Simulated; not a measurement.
**ZnPt3: under pressure**

This session takes ZnPt3 and sets out to follow cell and modes under pressure.

Method: DFT LDA, scalar-relativistic, plane waves, PAW.

3 further runs of the same task are left out: 3 set aside as unsound or not needed. Runs told in other sessions of the task aren't counted.

## 1. The starting structure

The structure is cubic, space group Pm-3m (No. 221). The conventional cell has a = 3.849 Å, b = 3.849 Å, c = 3.849 Å, α = 90.00°, β = 90.00°, γ = 90.00°. Around Zn (site symmetry m-3m) lie 12 Pt at 2.72 Å. Pt (site symmetry 4/mmm) has 4 Zn at 2.72 Å and 8 Pt at 2.72 Å in its first shell of neighbours.

As a file:

```xyz
4
Lattice="3.8492 0.0000 0.0000 0.0000 3.8492 0.0000 0.0000 0.0000 3.8492" Properties=species:S:1:pos:R:3 pbc="T T T"
Zn    0.0000    0.0000    0.0000
Pt    0.0000    1.9246    1.9246
Pt    1.9246    0.0000    1.9246
Pt    1.9246    1.9246    0.0000
```

It is the result of an earlier relaxation at this level (volume 14.26 Å³/atom; gap on the mesh: none (metal)).

## 2. The cell under 5 GPa

What is minimised here is the enthalpy; the energy can go up as the cell is squeezed.

Contents of input.yaml:

```yaml
crystal:
  lattice:
    - [3.8491508068, 0.0, 0.0]
    - [0.0, 3.8491508068, 0.0]
    - [0.0, 0.0, 3.8491508068]
  atoms:
    - { symbol: Zn, position: [0.0, 0.0, 0.0] }
    - { symbol: Pt, position: [0.0, 0.5, 0.5] }
    - { symbol: Pt, position: [0.5, 0.0, 0.5] }
    - { symbol: Pt, position: [0.5, 0.5, 0.0] }
basis:
  ecutwfc: 420
kpoints:
  mp_grid: { grid: [12, 12, 12] }
hamiltonian:
  xc: lda
scf:
  occupations: { method: fermi_dirac, width: 0.15 }
output:
  forces: true
  stress: true
  eigenvalues: true
relax:
  adjacent_minimum: "off"
  f_tol: 0.001
  max_steps: 60
  cell: { stress_tol: 0.02, p_target: 5.0 }
```

Run with:

```
$ dft run input.yaml --threads 1 --pin off --max-ram 3072MiB --backend cpu --events-out ev --progress --plain --runs-dir out
```

Output:

```text
Warning: RAYON_NUM_THREADS=1 ignored (pool sized by the plan → 1); use --threads N
band count auto-derived: 41 (N_el = 66.0; filled up to band 33; 40 by the electrons, moments and atoms)
Engine: dft, aarch64-unknown-linux-gnu
Pseudopotentials: kind: paw
Pseudopotential: Zn, paw, valence charge 12, recommended cutoff 420 eV (normal), Zn.paw
Pseudopotential: Pt, paw, valence charge 18, recommended cutoff 420 eV (normal), Pt.paw
Functional definition: SPW92
  exchange = slater_x
  correlation = pw_c
Crystal: 4 atoms, lattice volume = 57.029 Å³
Basis set: ecut = 420 eV, 1141 PW (Γ)
Bands: 41, of which v1, the nominal top of the filled ones, is band 33 counted from 1 (32 counted from 0)
Symmetry: 48 space group operations
Space group: Pm-3m (ITA 221), of the structure as read, at distance tolerance 3.8e-5 Å
k-points: 84 of 1728
Non-local potential: Zn, projectors of the file, l = 0: 2, l = 1: 2, l = 2: 3, l = 3: 1
Non-local potential: Pt, projectors of the file, l = 0: 3, l = 1: 2, l = 2: 2, l = 3: 1
PAW form: soft (Blöchl's): semilocal exchange-correlation on the pseudo side does not see the compensation charge
PAW frozen core: Zn, regenerated for the run's functional, and the local potential with it (the file was generated under x = pbe(κ = 0.804, μ = 0.2195149727645171), c = pbe(β = 0.06672455060314922))
PAW frozen core: Pt, regenerated for the run's functional, and the local potential with it (the file was generated under x = pbe(κ = 0.804, μ = 0.2195149727645171), c = pbe(β = 0.06672455060314922))
PAW one-centre angular grid: Zn, 590 points (default); XC on 64 Gauss nodes
PAW one-centre angular grid: Pt, 590 points (default); XC on 64 Gauss nodes
Initial density: superposition of atomic densities (neutral atoms: chi_scale 0, normalization atom), corrected by the library's trained network
Initial wavefunctions: pseudopotential atomic-orbital guess
Functional: x = slater, c = lda
SCF iter   1: F=—  HF=-39982.639948 eV  |F-HF|=—  |Δ(HF+E_count)|=         —  Δρ=8.55e-3  dr2=2.73e-2  ethr=1.77e-3  ⟨swp⟩=5.7  Hψ=12789  notcnv=0  defer=13
preconditioner: auto → Kerker (q_TF=auto, 2.796 Å⁻¹)  [metal: Δε(μ)=0.016 eV  Ē_g=10.762 eV  σ=0.150 eV  W_gap=0.03  n_scr=18 (ndim 8)  ℏωp=31.9 eV  f_vac=0.000  D(μ)=2.99/eV (n_scr^D=26)]
SCF iter   2: F=—  HF=-39982.634872 eV  |F-HF|=—  |Δ(HF+E_count)|=   5.08e-3  Δρ=4.15e-3  dr2=7.85e-3  ethr=4.13e-5  ⟨swp⟩=2.0  Hψ=4880  notcnv=0  defer=13
SCF iter   3: F=—  HF=-39982.633133 eV  |F-HF|=—  |Δ(HF+E_count)|=   1.74e-3  Δρ=1.68e-3  dr2=7.47e-4  ethr=1.19e-5  ⟨swp⟩=2.0  Hψ=4846  notcnv=0  defer=13
SCF iter   4: F=—  HF=-39982.632725 eV  |F-HF|=—  |Δ(HF+E_count)|=   4.08e-4  Δρ=4.15e-4  dr2=1.13e-4  ethr=1.13e-6  ⟨swp⟩=2.0  Hψ=4648  notcnv=0  defer=15
SCF iter   5: F=—  HF=-39982.632690 eV  |F-HF|=—  |Δ(HF+E_count)|=   3.51e-5  Δρ=1.01e-4  dr2=1.33e-5  ethr=1.72e-7  ⟨swp⟩=2.4  Hψ=5801  notcnv=0  defer=15
SCF iter   6: F=—  HF=-39982.632684 eV  |F-HF|=—  |Δ(HF+E_count)|=   6.32e-6  Δρ=2.28e-5  dr2=1.59e-7  ethr=2.02e-8  ⟨swp⟩=2.0  Hψ=4777  notcnv=0  defer=15
SCF iter   7: F=-39982.632684 eV  HF=-39982.632684 eV  |F-HF|=1.50e-8  |Δ(HF+E_count)|=   8.02e-9  Δρ=6.41e-6  dr2=2.12e-8  ethr=1.52e-10  ⟨swp⟩=7.8  Hψ=15398  notcnv=0
SCF 1 converged in 7 iterations: F = -39982.632684 eV  dr2 = 2.12e-8
relax step   1: F+E_penalty+E_count = -39982.63268359 eV  Δ(F+E_penalty+E_count) = +0.000e0 eV  max|allowed force component| = 2.232e-28 eV/Å  Δτ_max = 0.0000 Å  P = -0.002 GPa  Ω = 57.029 Å³  (7 SCF iters, dr2 threshold 1.00e-7 eV, accepted)
Crystal: 4 atoms, lattice volume = 54.723 Å³
Basis set: ecut = 420 eV, 1045 PW (Γ)
Initial density: handed on by an earlier stage of this run
Initial wavefunctions: those handed on with the density
iter 1 solved again at ethr=1.80e-5 eV; its pass at ethr=3.10e-3 eV (dr2=1.19e-2 eV) is discarded
SCF iter   1: F=—  HF=-39982.553858 eV  |F-HF|=—  |Δ(HF+E_count)|=         —  Δρ=4.39e-3  dr2=1.21e-2  ethr=1.80e-5  ⟨swp⟩=1.6  Hψ=15383  notcnv=0
preconditioner: auto → Kerker (q_TF=auto, 2.815 Å⁻¹)  [metal: Δε(μ)=0.007 eV  Ē_g=11.193 eV  σ=0.150 eV  W_gap=0.01  n_scr=18 (ndim 8)  ℏωp=32.5 eV  f_vac=0.000  D(μ)=2.80/eV (n_scr^D=26)]
SCF iter   2: F=—  HF=-39982.551728 eV  |F-HF|=—  |Δ(HF+E_count)|=   2.13e-3  Δρ=2.44e-3  dr2=3.84e-3  ethr=1.80e-5  ⟨swp⟩=1.0  Hψ=3444  notcnv=0
SCF iter   3: F=—  HF=-39982.550918 eV  |F-HF|=—  |Δ(HF+E_count)|=   8.10e-4  Δρ=1.06e-3  dr2=6.62e-4  ethr=5.82e-6  ⟨swp⟩=2.0  Hψ=4255  notcnv=0
SCF iter   4: F=—  HF=-39982.550634 eV  |F-HF|=—  |Δ(HF+E_count)|=   2.84e-4  Δρ=3.13e-4  dr2=6.23e-5  ethr=1.00e-6  ⟨swp⟩=2.0  Hψ=4983  notcnv=0
SCF iter   5: F=—  HF=-39982.550616 eV  |F-HF|=—  |Δ(HF+E_count)|=   1.77e-5  Δρ=7.19e-5  dr2=2.70e-6  ethr=9.44e-8  ⟨swp⟩=2.0  Hψ=4928  notcnv=0
SCF iter   6: F=-39982.550616 eV  HF=-39982.550616 eV  |F-HF|=4.57e-8  |Δ(HF+E_count)|=   5.26e-7  Δρ=1.30e-5  dr2=7.96e-8  ethr=6.06e-10  ⟨swp⟩=5.9  Hψ=14983  notcnv=0
SCF 2 converged in 6 iterations: F = -39982.550616 eV  dr2 = 7.96e-8
relax step   2: F+E_penalty+E_count = -39982.55061568 eV  Δ(F+E_penalty+E_count) = +8.207e-2 eV  max|allowed force component| = 3.606e-29 eV/Å  Δτ_max = 0.0000 Å  P = +12.045 GPa  Ω = 54.723 Å³  energy of the carried Pulay correction = +9.443e-4 eV  (6 SCF iters, dr2 threshold 4.00e-7 eV, rejected (line search))
Crystal: 4 atoms, lattice volume = 56.048 Å³
iter 1 solved again at ethr=5.39e-6 eV; its pass at ethr=3.10e-3 eV (dr2=3.56e-3 eV) is discarded
SCF iter   1: F=—  HF=-39982.619914 eV  |F-HF|=—  |Δ(HF+E_count)|=         —  Δρ=2.53e-3  dr2=4.17e-3  ethr=5.39e-6  ⟨swp⟩=1.0  Hψ=14612  notcnv=0
preconditioner: auto → Kerker (q_TF=auto, 2.804 Å⁻¹)  [metal: Δε(μ)=0.014 eV  Ē_g=10.937 eV  σ=0.150 eV  W_gap=0.02  n_scr=18 (ndim 8)  ℏωp=32.1 eV  f_vac=0.000  D(μ)=2.95/eV (n_scr^D=26)]
SCF iter   2: F=—  HF=-39982.619192 eV  |F-HF|=—  |Δ(HF+E_count)|=   7.22e-4  Δρ=1.42e-3  dr2=1.35e-3  ethr=5.39e-6  ⟨swp⟩=1.0  Hψ=3444  notcnv=0
SCF iter   3: F=—  HF=-39982.618914 eV  |F-HF|=—  |Δ(HF+E_count)|=   2.78e-4  Δρ=6.25e-4  dr2=2.33e-4  ethr=2.05e-6  ⟨swp⟩=2.0  Hψ=4220  notcnv=0
SCF iter   4: F=—  HF=-39982.618818 eV  |F-HF|=—  |Δ(HF+E_count)|=   9.61e-5  Δρ=1.82e-4  dr2=2.20e-5  ethr=3.53e-7  ⟨swp⟩=2.0  Hψ=4973  notcnv=0
SCF iter   5: F=—  HF=-39982.618803 eV  |F-HF|=—  |Δ(HF+E_count)|=   1.54e-5  Δρ=4.27e-5  dr2=8.84e-7  ethr=3.33e-8  ⟨swp⟩=2.0  Hψ=4943  notcnv=0
SCF iter   6: F=—  HF=-39982.618805 eV  |F-HF|=—  |Δ(HF+E_count)|=   1.85e-6  Δρ=7.09e-6  dr2=2.81e-8  ethr=1.34e-9  ⟨swp⟩=2.1  Hψ=4997  notcnv=0
SCF iter   7: F=—  HF=-39982.618805 eV  |F-HF|=—  |Δ(HF+E_count)|=   5.97e-9  Δρ=2.00e-6  dr2=2.31e-9  ethr=4.26e-11  ⟨swp⟩=2.0  Hψ=5117  notcnv=0
SCF iter   8: F=—  HF=-39982.618805 eV  |F-HF|=—  |Δ(HF+E_count)|=  6.55e-11  Δρ=8.34e-7  dr2=4.10e-10  ethr=3.50e-12  ⟨swp⟩=2.0  Hψ=4810  notcnv=0
SCF iter   9: F=—  HF=-39982.618805 eV  |F-HF|=—  |Δ(HF+E_count)|=  1.38e-10  Δρ=1.29e-7  dr2=7.80e-12  ethr=1.00e-12  ⟨swp⟩=2.3  Hψ=4580  notcnv=0
SCF iter  10: F=-39982.618805 eV  HF=-39982.618805 eV  |F-HF|=2.18e-11  |Δ(HF+E_count)|=  7.28e-12  Δρ=3.39e-8  dr2=5.82e-13  ethr=1.00e-12  ⟨swp⟩=4.9  Hψ=13077  notcnv=0
SCF 3 converged in 10 iterations: F = -39982.618805 eV  dr2 = 5.82e-13
relax step   3: F+E_penalty+E_count = -39982.61880465 eV  Δ(F+E_penalty+E_count) = +1.388e-2 eV  max|allowed force component| = 1.860e-29 eV/Å  Δτ_max = 0.0000 Å  P = +4.753 GPa  Ω = 56.048 Å³  energy of the carried Pulay correction = +3.969e-4 eV  (10 SCF iters, accepted)
Crystal: 4 atoms, lattice volume = 55.998 Å³
iter 1 solved again at ethr=7.78e-9 eV; its pass at ethr=3.10e-3 eV (dr2=5.13e-6 eV) is discarded
SCF iter   1: F=—  HF=-39982.617302 eV  |F-HF|=—  |Δ(HF+E_count)|=         —  Δρ=9.54e-5  dr2=6.01e-6  ethr=7.78e-9  ⟨swp⟩=2.0  Hψ=13970  notcnv=0
preconditioner: auto → Kerker (q_TF=auto, 2.804 Å⁻¹)  [metal: Δε(μ)=0.013 eV  Ē_g=10.947 eV  σ=0.150 eV  W_gap=0.02  n_scr=18 (ndim 8)  ℏωp=32.2 eV  f_vac=0.000  D(μ)=2.93/eV (n_scr^D=26)]
SCF iter   2: F=—  HF=-39982.617301 eV  |F-HF|=—  |Δ(HF+E_count)|=   1.05e-6  Δρ=5.31e-5  dr2=1.87e-6  ethr=7.78e-9  ⟨swp⟩=1.0  Hψ=3444  notcnv=0
SCF iter   3: F=—  HF=-39982.617301 eV  |F-HF|=—  |Δ(HF+E_count)|=   3.82e-7  Δρ=2.50e-5  dr2=3.73e-7  ethr=2.83e-9  ⟨swp⟩=2.0  Hψ=4195  notcnv=0
iter 4 did not close the SCF: its close was put off for the readings that it lacked (scf_convergence_deferred on its scf_iter line)
SCF iter   4: F=-39982.617300 eV  HF=-39982.617301 eV  |F-HF|=2.55e-8  |Δ(HF+E_count)|=   1.64e-7  Δρ=6.64e-6  dr2=3.40e-8  ethr=5.65e-10  ⟨swp⟩=2.0  Hψ=4990  notcnv=0
iter 5 did not close the SCF: its close was put off for the readings that it lacked (scf_convergence_deferred on its scf_iter line)
SCF iter   5: F=-39982.617301 eV  HF=-39982.617301 eV  |F-HF|=9.46e-10  |Δ(HF+E_count)|=   1.12e-8  Δρ=1.99e-6  dr2=1.85e-9  ethr=5.15e-11  ⟨swp⟩=2.1  Hψ=4824  notcnv=0
SCF iter   6: F=-39982.617301 eV  HF=-39982.617301 eV  |F-HF|=2.91e-11  |Δ(HF+E_count)|=  4.07e-10  Δρ=3.65e-7  dr2=5.62e-11  ethr=2.80e-12  ⟨swp⟩=1.3  Hψ=8852  notcnv=0
SCF 4 converged in 6 iterations: F = -39982.617301 eV  dr2 = 5.62e-11
relax step   4: F+E_penalty+E_count = -39982.61730051 eV  Δ(F+E_penalty+E_count) = +1.504e-3 eV  max|allowed force component| = 5.916e-30 eV/Å  Δτ_max = 0.0000 Å  P = +5.009 GPa  Ω = 55.998 Å³  energy of the carried Pulay correction = +4.173e-4 eV  (6 SCF iters, dr2 threshold 1.53e-7 eV, accepted)
Initial wavefunctions: pseudopotential atomic-orbital guess (no wavefunctions were taken with the density)
iter 1 solved again at ethr=3.62e-8 eV; its pass at ethr=3.10e-3 eV (dr2=2.39e-5 eV) is discarded
SCF iter   1: F=—  HF=-39982.616881 eV  |F-HF|=—  |Δ(HF+E_count)|=         —  Δρ=3.30e-5  dr2=1.04e-7  ethr=3.62e-8  ⟨swp⟩=3.0  Hψ=21401  notcnv=0
SCF iter   2: F=—  HF=-39982.616881 eV  |F-HF|=—  |Δ(HF+E_count)|=   4.37e-7  Δρ=2.32e-5  dr2=1.04e-7  ethr=1.57e-10  ⟨swp⟩=2.0  Hψ=5514  notcnv=0
SCF iter   3: F=—  HF=-39982.616881 eV  |F-HF|=—  |Δ(HF+E_count)|=   9.27e-9  Δρ=6.42e-6  dr2=6.99e-9  ethr=1.57e-10  ⟨swp⟩=2.0  Hψ=4110  notcnv=0
SCF iter   4: F=—  HF=-39982.616881 eV  |F-HF|=—  |Δ(HF+E_count)|=   9.34e-9  Δρ=1.18e-6  dr2=1.03e-9  ethr=1.06e-11  ⟨swp⟩=2.0  Hψ=5304  notcnv=0
SCF iter   5: F=—  HF=-39982.616881 eV  |F-HF|=—  |Δ(HF+E_count)|=  5.38e-10  Δρ=3.00e-7  dr2=6.68e-11  ethr=1.57e-12  ⟨swp⟩=2.0  Hψ=4740  notcnv=0
SCF iter   6: F=-39982.616881 eV  HF=-39982.616881 eV  |F-HF|=2.18e-11  |Δ(HF+E_count)|=  1.46e-11  Δρ=5.91e-8  dr2=3.72e-12  ethr=1.00e-12  ⟨swp⟩=4.1  Hψ=14776  notcnv=0
SCF 5 converged in 6 iterations: F = -39982.616881 eV  dr2 = 3.72e-12
relax step   5: F+E_penalty+E_count = -39982.61688114 eV  Δ(F+E_penalty+E_count) = +4.194e-4 eV  max|allowed force component| = 4.470e-30 eV/Å  Δτ_max = 0.0000 Å  P = +5.011 GPa  Ω = 55.998 Å³  stress off target by 1.12e-2 GPa  SCF on the basis re-selected at this cell (its energy is not comparable with the rows above)  (6 SCF iters)
basis re-selected at this cell: Δ(F+E_penalty+E_count) = +4.194e-4 eV, ΔP = +0.002 GPa vs the last step (what re-selecting the basis moved, of the pressure what is left beyond the Pulay correction that the steps carried, after the strain that the cell walked since its last selection, with what the two solves' SCF thresholds leave and, on support functions, any second-order correction that the steps lacked; it is no measure of the basis error at this ecutwfc). This SCF's stress stands 1.12e-2 GPa from its target on what of the cell is left free (relax.cell.stress_tol is 2.00e-2 GPa) and its largest allowed force component is 4.47e-30 eV/Å (relax.f_tol is 1.00e-3 eV/Å): within both
SCF converged after 6 iterations
Free energy (F): -39982.616881 eV
Harris-Foulkes:  -39982.616881 eV  (|F-HF|=2.18e-11)
Internal energy: -39982.405251 eV  (E = F + TS)
E sigma→0 (E₀):  -39982.511066 eV
Entropy (-TS):   -0.211630 eV (-52.908 meV/atom)
Fermi energy:    21.657314 eV
--- Per-component energies (eV) ---
  E_band       = -302.273878
  E_kinetic    = 2055.226280
  E_local      = -5768.330989  (includes V_loc(G=0)·N_el)
  E_nonlocal   = 1236.550642
  E_hartree    = 2212.540567
  E_xc         = -921.117162
  E_vxc        = -967.508230  (∫ρ·V_xc dr)
  E_paw        = -29289.487408  (= ΣΔE_a)
  E_vpaw       = -1283.292853  (= ΣTr[D̂ρ^β])
  E_aug_tail   = 0.000109  (compensation charges beyond the density's cutoff)
  E_ewald      = -9510.736041
  E_core_change = 2.948750  (= ΣΔE_core)
  E_smearing   = -0.211630  (= −TS)
  E_closure    = -0.000000  (closes the sum)
  Σ components = -39982.616881   (vs F -39982.616881, Δ=0.00e0)
--- Forces (eV/Å), atoms counted from 1 ---
  atom   1  Zn     0.00000000     0.00000000     0.00000000
  atom   2  Pt    -0.00000000    -0.00000000    -0.00000000
  atom   3  Pt     0.00000000     0.00000000     0.00000000
  atom   4  Pt     0.00000000     0.00000000     0.00000000
  max |Σ_I F_I| component: 8.41e-30 eV/Å
--- Stress (GPa, compression-positive) ---
        5.011187      -0.000000       0.000000
       -0.000000       5.011187       0.000000
       -0.000000       0.000000       5.011187
  P = ⅓ Tr σ = 5.0112 GPa (50.112 kbar)
--- Band table (eV; the first three rows and the last of 84) ---
  k-point 0: bands = ["-76.9563", "-76.9085", "-76.9085", "-31.2995", "-31.2995", "-31.2995", "-31.0089", "-31.0089", "-31.0089", "-30.8798", "-30.8798", "-30.8798", "10.9082", "13.8193", "13.8193", "13.9752", "14.0846", "14.0846", "14.0846", "16.0815", "16.0815", "16.0815", "16.8626", "16.8626", "19.7365", "19.7365", "19.7365", "20.9496", "20.9496", "22.0166", "22.5136", "22.5136", "22.5136", "22.6942", "22.6942", "22.6942", "28.8926", "30.2705", "30.2705", "31.7242", "31.7242"]
  k-point 1: bands = ["-76.9555", "-76.9093", "-76.9085", "-31.2956", "-31.2956", "-31.2929", "-31.0100", "-31.0100", "-31.0092", "-30.8874", "-30.8828", "-30.8828", "11.0021", "13.8460", "13.8575", "14.0397", "14.1043", "14.1154", "14.1154", "16.0722", "16.1127", "16.1127", "16.8155", "16.9033", "19.5962", "19.5962", "19.7047", "20.8314", "20.9460", "21.8635", "21.8635", "21.9243", "22.2895", "22.5139", "23.4567", "23.4567", "28.8917", "30.2443", "30.3210", "31.8124", "31.8124"]
  k-point 2: bands = ["-76.9534", "-76.9113", "-76.9085", "-31.2844", "-31.2844", "-31.2734", "-31.0136", "-31.0136", "-31.0101", "-30.9096", "-30.8909", "-30.8909", "11.2799", "13.9164", "13.9619", "14.1599", "14.2033", "14.2033", "14.2292", "16.0449", "16.2029", "16.2029", "16.6683", "17.0297", "19.2435", "19.2435", "19.6184", "20.4774", "20.9291", "21.2093", "21.2093", "21.3865", "21.6607", "22.5146", "24.4164", "24.4164", "28.3910", "30.1715", "31.1998", "31.9006", "31.9006"]
  k-point 83: bands = ["-76.9243", "-76.9243", "-76.9243", "-31.4677", "-31.2228", "-31.2228", "-31.2228", "-30.9330", "-30.9330", "-30.8648", "-30.8648", "-30.8648", "13.7002", "13.7002", "13.7002", "13.7590", "14.7609", "14.7609", "15.7563", "15.7563", "15.7563", "17.6176", "17.6176", "17.6176", "19.5863", "19.5863", "19.5863", "20.2768", "20.2768", "20.2768", "20.3266", "20.3266", "21.2266", "22.0178", "22.0178", "22.0178", "26.2644", "27.0702", "27.0702", "27.0702", "36.6768"]
--- Relaxed structure (4 steps of the walk, 3 accepted, 1 SCFs on fresh bases) ---
  F+E_penalty+E_count = -39982.61688114 eV   max|allowed force component| = 4.470e-30 eV/Å   (the final SCF, on the basis selected at the relaxed cell)
  cell:  # Å, volume = 55.9984 Å³
    - [3.8258257824774575, 5.135813185032629e-34, -1.9259299443872356e-34]
    - [5.135813185032629e-34, 3.8258257824774575, 0.0]
    - [0.0, 0.0, 3.8258257824774575]
  atoms:
    - { symbol: Zn, position: [-2.9816395790819985e-46, -1.759830991628286e-47, -5.451328324235769e-48] }
    - { symbol: Pt, position: [1.9744247466393068e-46, 0.5, 0.5] }
    - { symbol: Pt, position: [0.5, 1.2519229902071844e-47, 0.5] }
    - { symbol: Pt, position: [0.5, 0.5, 2.014730038467497e-47] }
```

It took 46 s on 1 thread of Arm Neoverse V2, shared host; peak memory 0.42 GiB.

The steps of the relaxation:

| step | energy from step 1 (eV/cell) | largest force component (eV/Å) | pressure (GPa) | volume (Å³) |
| --- | --- | --- | --- | --- |
| 1 | 0.0000 | 0.0000 | 0.00 | 57.03 |
| 2 | 0.0821 | 0.0000 | 12.05 | 54.72 |
| 3 | 0.0139 | 0.0000 | 4.75 | 56.05 |
| 4 | 0.0154 | 0.0000 | 5.01 | 56.00 |
| 5 | 0.0158 | 0.0000 | 5.01 | 56.00 |

Step 1 is the start. Step 5 repeats the geometry before it on a plane-wave basis chosen anew for that cell, so its energy need not be comparable with the rows above. Step 2 was tried and not accepted.

«Before» is this run's own start.

|  | before | after | change |
| --- | --- | --- | --- |
| a (Å) | 3.849 | 3.826 | -0.6 % |
| b (Å) | 3.849 | 3.826 | -0.6 % |
| c (Å) | 3.849 | 3.826 | -0.6 % |
| volume (Å³/atom) | 14.26 | 14.00 | -1.8 % |
| shortest distance (Å) | 2.722 | 2.705 | -0.6 % |
| space group (0.01 Å) | Pm-3m | Pm-3m | same |

Forces and stress were held to the start's 48 operations: a distortion of lower symmetry was not tested.

## 3. Phonons at Γ at 5 GPa

Contents of input.yaml:

```yaml
crystal:
  lattice:
    - [3.8258257825, 0.0, 0.0]
    - [0.0, 3.8258257825, 0.0]
    - [0.0, 0.0, 3.8258257825]
  atoms:
    - { symbol: Zn, position: [0.0, 0.0, 0.0] }
    - { symbol: Pt, position: [0.0, 0.5, 0.5] }
    - { symbol: Pt, position: [0.5, 0.0, 0.5] }
    - { symbol: Pt, position: [0.5, 0.5, 0.0] }
basis:
  ecutwfc: 420
kpoints:
  mp_grid: { grid: [12, 12, 12] }
hamiltonian:
  xc: lda
scf:
  occupations: { method: fermi_dirac, width: 0.15 }
output:
  eigenvalues: true
phonons:
  method: dfpt
  eigenvectors: true
```

Run with:

```
$ dft run input.yaml --threads 1 --pin off --max-ram 3072MiB --backend cpu --events-out ev --progress --plain --runs-dir out
```

Output, cut to the lines that bear on the results:

```text
Warning: RAYON_NUM_THREADS=1 ignored (pool sized by the plan → 1); use --threads N
band count auto-derived: 41 (N_el = 66.0; filled up to band 33; 40 by the electrons, moments and atoms)
zone centre: on kpoints.mp_grid the ground state, and the responses unless they are solved on pairs of k-points, stand on 343 of the mesh's 1728 k-points, reduced under 8 symmetry operations, with k and −k counted as one. Each operation leaves every solved displacement unchanged or reverses it
[...]
  k mesh reduced under 8 symmetry operations, with k and −k counted as one. Each operation leaves every solved displacement unchanged or reverses it
  ASR residual: 2.176e-4 → 0.000e0 eV/Å²; symmetrization residual: 6.320e-6 eV/Å²
  ASR residual per site (eV/Å²): 1.63e-5 2.18e-4 2.18e-4 2.18e-4
  Γ frequencies (cm⁻¹): 0.00 0.00 0.00 117.49 117.49 117.49 145.54 145.54 145.54 212.02 212.02 212.02
  non-analytic LO–TO correction: not included (Born effective charges unavailable; polar crystals: no LO–TO splitting at Γ)
```

Run time: 4.8 min. Hardware: 1 thread of Arm Neoverse V2, shared host; peak memory 2.3 GiB.

Optical levels at the zone centre, without the three acoustic modes (i: imaginary):

```
cm⁻¹  modes
 117      3
 146      3
 212      3
```

[end of part 1 of 4]
